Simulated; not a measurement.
# TiAl3: which structure is lowest

Which of 3 starting structures gives the lowest energy for TiAl3? Each is relaxed alike.

Program: an electronic-structure code. Level of theory: DFT PBE, scalar-relativistic, plane waves, PAW. These are calculated values, not measurements.

## 1. Starting point

It takes space group I4/mmm (No. 139, tetragonal). The conventional cell has a = 3.822 Å, b = 3.822 Å, c = 8.561 Å, α = 90.00°, β = 90.00°, γ = 90.00°. Ti (site symmetry 4/mmm) has 12 Al at 2.70 to 2.87 Å as nearest neighbours. Around Al (site symmetry 4/mmm) lie 4 Ti at 2.70 Å and 8 Al at 2.87 Å. Around Al (site symmetry -4m2) lie 8 Al at 2.70 to 2.87 Å and 4 Ti at 2.87 Å.

Structure file:

```cif
data_structure
_symmetry_space_group_name_H-M 'I4/mmm'
_symmetry_Int_Tables_number 139
_cell_length_a 3.8222
_cell_length_b 3.8222
_cell_length_c 8.5613
_cell_angle_alpha 90.000
_cell_angle_beta 90.000
_cell_angle_gamma 90.000
_cell_volume 125.08
loop_
_atom_site_label
_atom_site_type_symbol
_atom_site_symmetry_multiplicity
_atom_site_Wyckoff_symbol
_atom_site_fract_x
_atom_site_fract_y
_atom_site_fract_z
_atom_site_occupancy
Ti1 Ti 2 a 0.00000 0.00000 0.00000 1
Al1 Al 2 b 0.50000 0.50000 0.00000 1
Al2 Al 4 d 0.00000 0.50000 0.25000 1
```

This is candidate A: structure listed in a database for this formula (I4/mmm, No. 139).

## 2. Probe: one point at the start (candidate A)

The input, input.yaml:

```yaml
crystal:
  lattice:
    - [-1.9111067713, 1.9111067713, 4.2806687947]
    - [1.9111067713, -1.9111067713, 4.2806687947]
    - [1.9111067713, 1.9111067713, -4.2806687947]
  atoms:
    - { symbol: Ti, position: [0.0, 0.0, 0.0] }
    - { symbol: Al, position: [0.5, 0.5, 0.0] }
    - { symbol: Al, position: [0.75, 0.25, 0.5] }
    - { symbol: Al, position: [0.25, 0.75, 0.5] }
basis:
  ecutwfc: 420
kpoints:
  mp_grid: { grid: [6, 6, 6] }
hamiltonian:
  xc: pbe
scf:
  occupations: { method: gaussian, width: 0.1 }
  lower_state_search: "off"
output:
  forces: true
  stress: true
  eigenvalues: true
```

Started as:

```bash
$ dft run input.yaml --threads 1 --pin off --max-ram 2560MiB --backend cpu --events-out ev --progress --plain --runs-dir out
```

Output (excerpt; [...] marks lines left out):

```text
[...]
SCF converged after 6 iterations
Free energy (F): -4113.762792 eV
[...]
E sigma→0 (E₀):  -4113.759542 eV
Entropy (-TS):   -0.006500 eV (-1.625 meV/atom)
Fermi energy:    9.717654 eV
[...]
--- Forces (eV/Å), atoms counted from 1 ---
  atom   1  Ti     0.00000000     0.00000000     0.00000000
  atom   2  Al     0.00000000     0.00000000     0.00000000
  atom   3  Al    -0.00000000     0.00000000     0.00000000
  atom   4  Al     0.00000000     0.00000000     0.00000000
[...]
--- Stress (GPa, compression-positive) ---
        2.030620      -0.000000       0.000000
       -0.000000       2.030620       0.000000
        0.000000      -0.000000       2.246148
  P = ⅓ Tr σ = 2.1025 GPa (21.025 kbar)
--- Band table (eV; the first three rows and the last of 30) ---
  k-point 0: bands = ["-46.7249", "-23.0516", "-23.0516", "-22.9598", "-0.4154", "6.8393", "7.0763", "8.2842", "8.4793", "8.4793", "10.5302", "11.4449", "11.4449", "11.9465", "12.1825"]
[...]
```

It took 3.4 s on 1 thread of Intel Xeon Platinum 8259CL at 2.50GHz (Skylake/Cascade Lake), shared host; peak memory 0.4 GiB.

The probe gives pressure 2.1 GPa, largest force 0.00 eV/Å, gap on this mesh none (metal). The gap decides the next run's mesh: 18×18×18 points.

## 3. Relaxing cell and atoms (candidate A)

input.yaml, as its differences from that of step 2:

```diff
@@ -13,3 +13,3 @@
 kpoints:
-  mp_grid: { grid: [6, 6, 6] }
+  mp_grid: { grid: [18, 18, 18] }
 hamiltonian:
@@ -18,3 +18,2 @@
   occupations: { method: gaussian, width: 0.1 }
-  lower_state_search: "off"
 output:
@@ -23 +22,6 @@
   eigenvalues: true
+relax:
+  adjacent_minimum: "off"
+  f_tol: 0.01
+  max_steps: 80
+  cell: { stress_tol: 0.05 }
```

Started as:

```bash
$ dft run input.yaml --threads 1 --pin off --max-ram 2560MiB --backend cpu --events-out ev --progress --plain --runs-dir out
```

Output:

```text
Warning: RAYON_NUM_THREADS=1 ignored (pool sized by the plan → 1); use --threads N
Engine: dft, x86_64-unknown-linux-gnu
Pseudopotentials: kind: paw
Pseudopotential: Ti, paw, valence charge 12, recommended cutoff 420 eV (normal), Ti.paw
Pseudopotential: Al, paw, valence charge 3, recommended cutoff 420 eV (normal), Al.paw
Functional definition: PBE
  parameter kappa = 0.804
  parameter beta = 0.06672455060314922
  exchange = pbe_x(kappa = kappa, mu = beta*pi^2/3)
  correlation = pbe_c(beta = beta)
Crystal: 4 atoms, lattice volume = 62.538 Å³
Basis set: ecut = 420 eV, 1203 PW (Γ), exchange–correlation on 72×72×72 points (8 copies of the dense FFT grid, shifted against one another)
Bands: 15, of which v1, the nominal top of the filled ones, is band 11 counted from 1 (10 counted from 0)
Symmetry: 16 space group operations
Space group: I4/mmm (ITA 139), of the structure as read, at distance tolerance 4.0e-5 Å
k-points: 480 of 5832
Non-local potential: Ti, projectors of the file, l = 0: 3, l = 1: 2, l = 2: 3, l = 3: 1
Non-local potential: Al, projectors of the file, l = 0: 2, l = 1: 2, l = 2: 1
PAW form: soft (Blöchl's): semilocal exchange-correlation on the pseudo side does not see the compensation charge
PAW one-centre angular grid: Ti, 590 points (default); XC on 64 Gauss nodes
PAW one-centre angular grid: Al, 110 points (default); XC on 64 Gauss nodes
Initial density: superposition of atomic densities (neutral atoms: chi_scale 0, normalization atom), corrected by the library's trained network
Initial wavefunctions: pseudopotential atomic-orbital guess
Functional: x = pbe(κ = 0.804, μ = 0.2195149727645171), c = pbe(β = 0.06672455060314922)
SCF iter   1: F=—  HF=-4113.759665 eV  |F-HF|=—  |Δ(HF+E_count)|=         —  Δρ=3.22e-3  dr2=9.43e-3  ethr=1.77e-3  ⟨swp⟩=5.4  Hψ=41454  notcnv=0
preconditioner: auto → Kerker (q_TF=auto, 2.275 Å⁻¹)  [metal: Δε(μ)=0.005 eV  Ē_g=5.565 eV  σ=0.100 eV  W_gap=0.03  n_scr=10 (ndim 8)  ℏωp=16.9 eV  f_vac=0.000  D(μ)=1.66/eV (n_scr^D=10)]
SCF iter   2: F=—  HF=-4113.758446 eV  |F-HF|=—  |Δ(HF+E_count)|=   1.22e-3  Δρ=1.58e-3  dr2=2.19e-3  ethr=4.49e-5  ⟨swp⟩=1.0  Hψ=11040  notcnv=0
SCF iter   3: F=—  HF=-4113.758165 eV  |F-HF|=—  |Δ(HF+E_count)|=   2.81e-4  Δρ=2.99e-4  dr2=6.30e-5  ethr=1.04e-5  ⟨swp⟩=2.0  Hψ=8430  notcnv=0
SCF iter   4: F=—  HF=-4113.758167 eV  |F-HF|=—  |Δ(HF+E_count)|=   1.74e-6  Δρ=3.93e-5  dr2=1.19e-6  ethr=3.00e-7  ⟨swp⟩=2.5  Hψ=10083  notcnv=0
iter 5 did not close the SCF: its close was put off for the readings that it lacked (scf_convergence_deferred on its scf_iter line)
SCF iter   5: F=-4113.758167 eV  HF=-4113.758167 eV  |F-HF|=5.83e-9  |Δ(HF+E_count)|=   1.96e-7  Δρ=8.62e-6  dr2=3.54e-8  ethr=5.69e-9  ⟨swp⟩=2.5  Hψ=10228  notcnv=0
SCF iter   6: F=-4113.758167 eV  HF=-4113.758167 eV  |F-HF|=1.05e-9  |Δ(HF+E_count)|=  9.64e-10  Δρ=1.59e-6  dr2=1.99e-9  ethr=1.68e-10  ⟨swp⟩=2.6  Hψ=23819  notcnv=0
the search or the solves at the SCF's close seem to have found levels that the self-consistency loop had missed (the run counts 1). By its estimate they hold under 1e-12 electrons; where the run keeps them, the occupations were computed again with them
SCF 1 converged in 6 iterations: F = -4113.758167 eV  dr2 = 1.99e-9
relax step   1: F+E_penalty+E_count = -4113.75816692 eV  Δ(F+E_penalty+E_count) = +0.000e0 eV  max|allowed force component| = 5.204e-18 eV/Å  Δτ_max = 0.0000 Å  P = +2.098 GPa  Ω = 62.538 Å³  (6 SCF iters, dr2 threshold 1.00e-7 eV, accepted)
Crystal: 4 atoms, lattice volume = 64.224 Å³
Basis set: ecut = 420 eV, 1299 PW (Γ), exchange–correlation on 72×72×72 points (8 copies of the dense FFT grid, shifted against one another)
Initial density: handed on by an earlier stage of this run
Initial wavefunctions: those handed on with the density
iter 1 solved again at ethr=4.70e-6 eV; its pass at ethr=3.10e-3 eV (dr2=9.86e-4 eV) is discarded
SCF iter   1: F=—  HF=-4113.764200 eV  |F-HF|=—  |Δ(HF+E_count)|=         —  Δρ=8.70e-4  dr2=8.43e-4  ethr=4.70e-6  ⟨swp⟩=1.8  Hψ=45480  notcnv=0
preconditioner: auto → Kerker (q_TF=auto, 2.265 Å⁻¹)  [metal: Δε(μ)=0.005 eV  Ē_g=5.440 eV  σ=0.100 eV  W_gap=0.03  n_scr=10 (ndim 8)  ℏωp=16.7 eV  f_vac=0.000  D(μ)=1.69/eV (n_scr^D=10)]
SCF iter   2: F=—  HF=-4113.763900 eV  |F-HF|=—  |Δ(HF+E_count)|=   3.00e-4  Δρ=5.73e-4  dr2=3.74e-4  ethr=4.02e-6  ⟨swp⟩=1.0  Hψ=7200  notcnv=0
SCF iter   3: F=—  HF=-4113.763735 eV  |F-HF|=—  |Δ(HF+E_count)|=   1.64e-4  Δρ=8.62e-5  dr2=5.33e-6  ethr=1.78e-6  ⟨swp⟩=2.3  Hψ=10198  notcnv=0
iter 4 did not close the SCF: its close was put off for the readings that it lacked (scf_convergence_deferred on its scf_iter line)
SCF iter   4: F=-4113.763733 eV  HF=-4113.763733 eV  |F-HF|=7.16e-8  |Δ(HF+E_count)|=   2.38e-6  Δρ=1.49e-5  dr2=1.35e-7  ethr=2.54e-8  ⟨swp⟩=2.4  Hψ=10990  notcnv=0
iter 5 did not close the SCF: its close was put off for the readings that it lacked (scf_convergence_deferred on its scf_iter line)
SCF iter   5: F=-4113.763733 eV  HF=-4113.763733 eV  |F-HF|=2.44e-9  |Δ(HF+E_count)|=   5.62e-8  Δρ=2.33e-6  dr2=3.66e-9  ethr=6.44e-10  ⟨swp⟩=2.2  Hψ=10719  notcnv=0
SCF iter   6: F=-4113.763733 eV  HF=-4113.763733 eV  |F-HF|=2.90e-10  |Δ(HF+E_count)|=  7.75e-10  Δρ=7.88e-7  dr2=3.39e-10  ethr=1.74e-11  ⟨swp⟩=1.3  Hψ=21410  notcnv=0
SCF 2 converged in 6 iterations: F = -4113.763733 eV  dr2 = 3.39e-10
relax step   2: F+E_penalty+E_count = -4113.76373295 eV  Δ(F+E_penalty+E_count) = -5.566e-3 eV  max|allowed force component| = 1.041e-17 eV/Å  Δτ_max = 0.0000 Å  P = -0.780 GPa  Ω = 64.224 Å³  energy of the carried Pulay correction = -5.922e-4 eV  (6 SCF iters, dr2 threshold 4.00e-7 eV, accepted)
Crystal: 4 atoms, lattice volume = 63.752 Å³
iter 1 solved again at ethr=3.11e-7 eV; its pass at ethr=3.10e-3 eV (dr2=6.54e-5 eV) is discarded
SCF iter   1: F=—  HF=-4113.765505 eV  |F-HF|=—  |Δ(HF+E_count)|=         —  Δρ=3.21e-4  dr2=7.81e-5  ethr=3.11e-7  ⟨swp⟩=2.0  Hψ=45091  notcnv=0
preconditioner: auto → Kerker (q_TF=auto, 2.267 Å⁻¹)  [metal: Δε(μ)=0.002 eV  Ē_g=5.465 eV  σ=0.100 eV  W_gap=0.01  n_scr=10 (ndim 8)  ℏωp=16.8 eV  f_vac=0.000  D(μ)=1.71/eV (n_scr^D=10)]
SCF iter   2: F=—  HF=-4113.765492 eV  |F-HF|=—  |Δ(HF+E_count)|=   1.32e-5  Δρ=1.98e-4  dr2=3.25e-5  ethr=3.11e-7  ⟨swp⟩=1.0  Hψ=7200  notcnv=0
SCF iter   3: F=—  HF=-4113.765478 eV  |F-HF|=—  |Δ(HF+E_count)|=   1.40e-5  Δρ=3.13e-5  dr2=6.92e-7  ethr=1.55e-7  ⟨swp⟩=2.4  Hψ=10281  notcnv=0
iter 4 did not close the SCF: its close was put off for the readings that it lacked (scf_convergence_deferred on its scf_iter line)
SCF iter   4: F=-4113.765477 eV  HF=-4113.765477 eV  |F-HF|=1.59e-8  |Δ(HF+E_count)|=   2.83e-7  Δρ=6.45e-6  dr2=2.23e-8  ethr=3.29e-9  ⟨swp⟩=2.8  Hψ=11887  notcnv=0
iter 5 did not close the SCF: its close was put off for the readings that it lacked (scf_convergence_deferred on its scf_iter line)
SCF iter   5: F=-4113.765477 eV  HF=-4113.765477 eV  |F-HF|=2.11e-9  |Δ(HF+E_count)|=   1.11e-8  Δρ=1.76e-6  dr2=2.55e-9  ethr=1.06e-10  ⟨swp⟩=2.6  Hψ=11666  notcnv=0
SCF iter   6: F=-4113.765477 eV  HF=-4113.765477 eV  |F-HF|=3.73e-11  |Δ(HF+E_count)|=  5.00e-10  Δρ=3.57e-7  dr2=5.99e-11  ethr=1.22e-11  ⟨swp⟩=1.0  Hψ=18459  notcnv=0
SCF 3 converged in 6 iterations: F = -4113.765477 eV  dr2 = 5.99e-11
relax step   3: F+E_penalty+E_count = -4113.76547740 eV  Δ(F+E_penalty+E_count) = -1.744e-3 eV  max|allowed force component| = 1.128e-17 eV/Å  Δτ_max = 0.0000 Å  P = -0.025 GPa  Ω = 63.752 Å³  energy of the carried Pulay correction = -4.271e-4 eV  (6 SCF iters, dr2 threshold 4.00e-7 eV, accepted)
Initial wavefunctions: pseudopotential atomic-orbital guess (no wavefunctions were taken with the density)
iter 1 solved again at ethr=6.97e-8 eV; its pass at ethr=3.10e-3 eV (dr2=1.46e-5 eV) is discarded
SCF iter   1: F=—  HF=-4113.765927 eV  |F-HF|=—  |Δ(HF+E_count)|=         —  Δρ=8.21e-5  dr2=1.10e-7  ethr=6.97e-8  ⟨swp⟩=2.6  Hψ=59151  notcnv=0
preconditioner: auto → Kerker (q_TF=auto, 2.267 Å⁻¹)  [metal: Δε(μ)=0.003 eV  Ē_g=5.465 eV  σ=0.100 eV  W_gap=0.02  n_scr=10 (ndim 8)  ℏωp=16.8 eV  f_vac=0.000  D(μ)=1.71/eV (n_scr^D=10)]
SCF iter   2: F=—  HF=-4113.765946 eV  |F-HF|=—  |Δ(HF+E_count)|=   1.95e-5  Δρ=4.16e-5  dr2=2.70e-8  ethr=5.23e-10  ⟨swp⟩=2.1  Hψ=10051  notcnv=0
SCF iter   3: F=—  HF=-4113.765948 eV  |F-HF|=—  |Δ(HF+E_count)|=   2.18e-6  Δρ=1.42e-6  dr2=1.37e-10  ethr=1.29e-10  ⟨swp⟩=2.1  Hψ=10330  notcnv=0
iter 4 did not close the SCF: its close was put off for the readings that it lacked (scf_convergence_deferred on its scf_iter line)
SCF iter   4: F=-4113.765948 eV  HF=-4113.765948 eV  |F-HF|=4.55e-12  |Δ(HF+E_count)|=   2.18e-9  Δρ=1.96e-7  dr2=2.41e-11  ethr=1.00e-12  ⟨swp⟩=2.0  Hψ=11563  notcnv=0
iter 5 did not close the SCF: its close was put off for the readings that it lacked (scf_convergence_deferred on its scf_iter line)
SCF iter   5: F=-4113.765948 eV  HF=-4113.765948 eV  |F-HF|=1.82e-12  |Δ(HF+E_count)|=  2.73e-12  Δρ=2.86e-8  dr2=6.43e-13  ethr=1.00e-12  ⟨swp⟩=1.0  Hψ=7200  notcnv=0
iter 6 did not close the SCF: its close was put off for the readings that it lacked (scf_convergence_deferred on its scf_iter line)
SCF iter   6: F=-4113.765948 eV  HF=-4113.765948 eV  |F-HF|=9.09e-13  |Δ(HF+E_count)|=  9.09e-13  Δρ=6.60e-9  dr2=4.11e-14  ethr=1.00e-12  ⟨swp⟩=1.0  Hψ=7200  notcnv=0
iter 7 did not close the SCF: its close was put off for the readings that it lacked (scf_convergence_deferred on its scf_iter line)
SCF iter   7: F=-4113.765948 eV  HF=-4113.765948 eV  |F-HF|=0.00e0  |Δ(HF+E_count)|=    0.00e0  Δρ=1.53e-9  dr2=1.88e-15  ethr=1.00e-12  ⟨swp⟩=1.0  Hψ=7200  notcnv=0
SCF iter   8: F=-4113.765948 eV  HF=-4113.765948 eV  |F-HF|=0.00e0  |Δ(HF+E_count)|=  9.09e-13  Δρ=3.24e-10  dr2=1.11e-16  ethr=1.00e-12  ⟨swp⟩=1.0  Hψ=16320  notcnv=0
SCF 4 converged in 8 iterations: F = -4113.765948 eV  dr2 = 1.11e-16
relax step   4: F+E_penalty+E_count = -4113.76594820 eV  Δ(F+E_penalty+E_count) = -4.708e-4 eV  max|allowed force component| = 3.469e-18 eV/Å  Δτ_max = 0.0000 Å  P = -0.013 GPa  Ω = 63.752 Å³  stress off target by 2.27e-2 GPa  SCF on the basis re-selected at this cell (its energy is not comparable with the rows above)  (8 SCF iters)
basis re-selected at this cell: Δ(F+E_penalty+E_count) = -4.708e-4 eV, ΔP = +0.012 GPa vs the last step (what re-selecting the basis moved, of the pressure what is left beyond the Pulay correction that the steps carried, after the strain that the cell walked since its last selection, with what the two solves' SCF thresholds leave and, on support functions, any second-order correction that the steps lacked; it is no measure of the basis error at this ecutwfc). This SCF's stress stands 2.27e-2 GPa from its target on what of the cell is left free (relax.cell.stress_tol is 5.00e-2 GPa) and its largest allowed force component is 3.47e-18 eV/Å (relax.f_tol is 1.00e-2 eV/Å): within both
SCF converged after 8 iterations
Free energy (F): -4113.765948 eV
Harris-Foulkes:  -4113.765948 eV  (|F-HF|=0.00e0)
Internal energy: -4113.757423 eV  (E = F + TS)
E sigma→0 (E₀):  -4113.761686 eV
Entropy (-TS):   -0.008525 eV (-2.131 meV/atom)
Fermi energy:    9.487831 eV
--- Per-component energies (eV) ---
  E_band       = -154.597247
  E_kinetic    = 343.014718
  E_local      = -1196.783502  (includes V_loc(G=0)·N_el)
  E_nonlocal   = 40.159793
  E_hartree    = 526.189129
  E_xc         = -217.837759
  E_vxc        = -210.365650  (∫ρ·V_xc dr)
  E_paw        = -2450.611067  (= ΣΔE_a)
  E_vpaw       = -183.000981  (= ΣTr[D̂ρ^β])
  E_aug_tail   = 0.000117  (compensation charges beyond the density's cutoff)
  E_ewald      = -1157.888852
  E_smearing   = -0.008525  (= −TS)
  E_closure    = 0.000000  (closes the sum)
  Σ components = -4113.765948   (vs F -4113.765948, Δ=0.00e0)
--- Forces (eV/Å), atoms counted from 1 ---
  atom   1  Ti     0.00000000     0.00000000     0.00000000
  atom   2  Al    -0.00000000    -0.00000000     0.00000000
  atom   3  Al     0.00000000     0.00000000     0.00000000
  atom   4  Al     0.00000000    -0.00000000     0.00000000
  max |Σ_I F_I| component: 1.97e-31 eV/Å
--- Stress (GPa, compression-positive) ---
       -0.007837       0.000000       0.000000
        0.000000      -0.007837       0.000000
        0.000000       0.000000      -0.022650
  P = ⅓ Tr σ = -0.0128 GPa (-0.128 kbar)
--- Band table (eV; the first three rows and the last of 480) ---
  k-point 0: bands = ["-46.9905", "-23.3066", "-23.3066", "-23.2317", "-0.5365", "6.6292", "6.8767", "8.1156", "8.2784", "8.2784", "10.3085", "11.1992", "11.1992", "11.7141", "11.8388"]
  k-point 1: bands = ["-46.9904", "-23.3074", "-23.3072", "-23.2316", "-0.4727", "6.6832", "6.8414", "8.0424", "8.0699", "8.2717", "10.0005", "11.2712", "11.3018", "11.5883", "12.0363"]
  k-point 2: bands = ["-46.9902", "-23.3096", "-23.3091", "-23.2313", "-0.2823", "6.7395", "6.8380", "7.5849", "7.8558", "8.2550", "9.3553", "11.4139", "11.4361", "11.4434", "12.3688"]
  k-point 479: bands = ["-46.9904", "-23.3068", "-23.3068", "-23.2344", "1.0612", "1.9531", "7.5140", "8.5639", "8.5639", "9.2583", "10.1892", "10.1892", "10.4232", "12.5261", "14.1032"]
--- Relaxed structure (3 steps of the walk, 3 accepted, 1 SCFs on fresh bases) ---
  F+E_penalty+E_count = -4113.76594820 eV   max|allowed force component| = 3.469e-18 eV/Å   (the final SCF, on the basis selected at the relaxed cell)
  cell:  # Å, volume = 63.7521 Å³
    - [-1.9227338899491022, 1.9227338899491022, 4.311177214699589]
    - [1.9227338899491022, -1.9227338899491022, 4.311177214699589]
    - [1.9227338899491022, 1.9227338899491022, -4.311177214699589]
  atoms:
    - { symbol: Ti, position: [-4.723857792714613e-36, 3.9365481605955106e-36, -7.873096321191024e-37] }
    - { symbol: Al, position: [0.5, 0.5, 2.3619288963573065e-36] }
    - { symbol: Al, position: [0.75, 0.25, 0.5] }
    - { symbol: Al, position: [0.25, 0.75, 0.5] }
```

Wall time 2.4 min (1 thread of Intel Xeon Platinum 8259CL at 2.50GHz (Skylake/Cascade Lake), shared host); peak memory 0.74 GiB.

The steps of the relaxation:

| step | energy from step 1 (eV/cell) | largest force component (eV/Å) | pressure (GPa) | volume (Å³) |
| --- | --- | --- | --- | --- |
| 1 | 0.0000 | 0.0000 | 2.10 | 62.54 |
| 2 | -0.0056 | 0.0000 | -0.78 | 64.22 |
| 3 | -0.0073 | 0.0000 | -0.02 | 63.75 |
| 4 | -0.0078 | 0.0000 | -0.01 | 63.75 |

Step 1 is the start. Step 4 repeats the geometry before it on a plane-wave basis chosen anew for that cell, so its energy need not be comparable with the rows above.

Lengths and angles in the start's conventional setting:

|  | before | after | change |
| --- | --- | --- | --- |
| a (Å) | 3.822 | 3.845 | +0.6 % |
| b (Å) | 3.822 | 3.845 | +0.6 % |
| c (Å) | 8.561 | 8.622 | +0.7 % |
| volume (Å³/atom) | 15.63 | 15.94 | +1.9 % |
| shortest distance (Å) | 2.703 | 2.719 | +0.6 % |
| space group (0.01 Å) | I4/mmm | I4/mmm | same |

The run keeps the 16 symmetry operations of the start, so it could not have lowered the symmetry.

(Continued in part 2 of 3.)
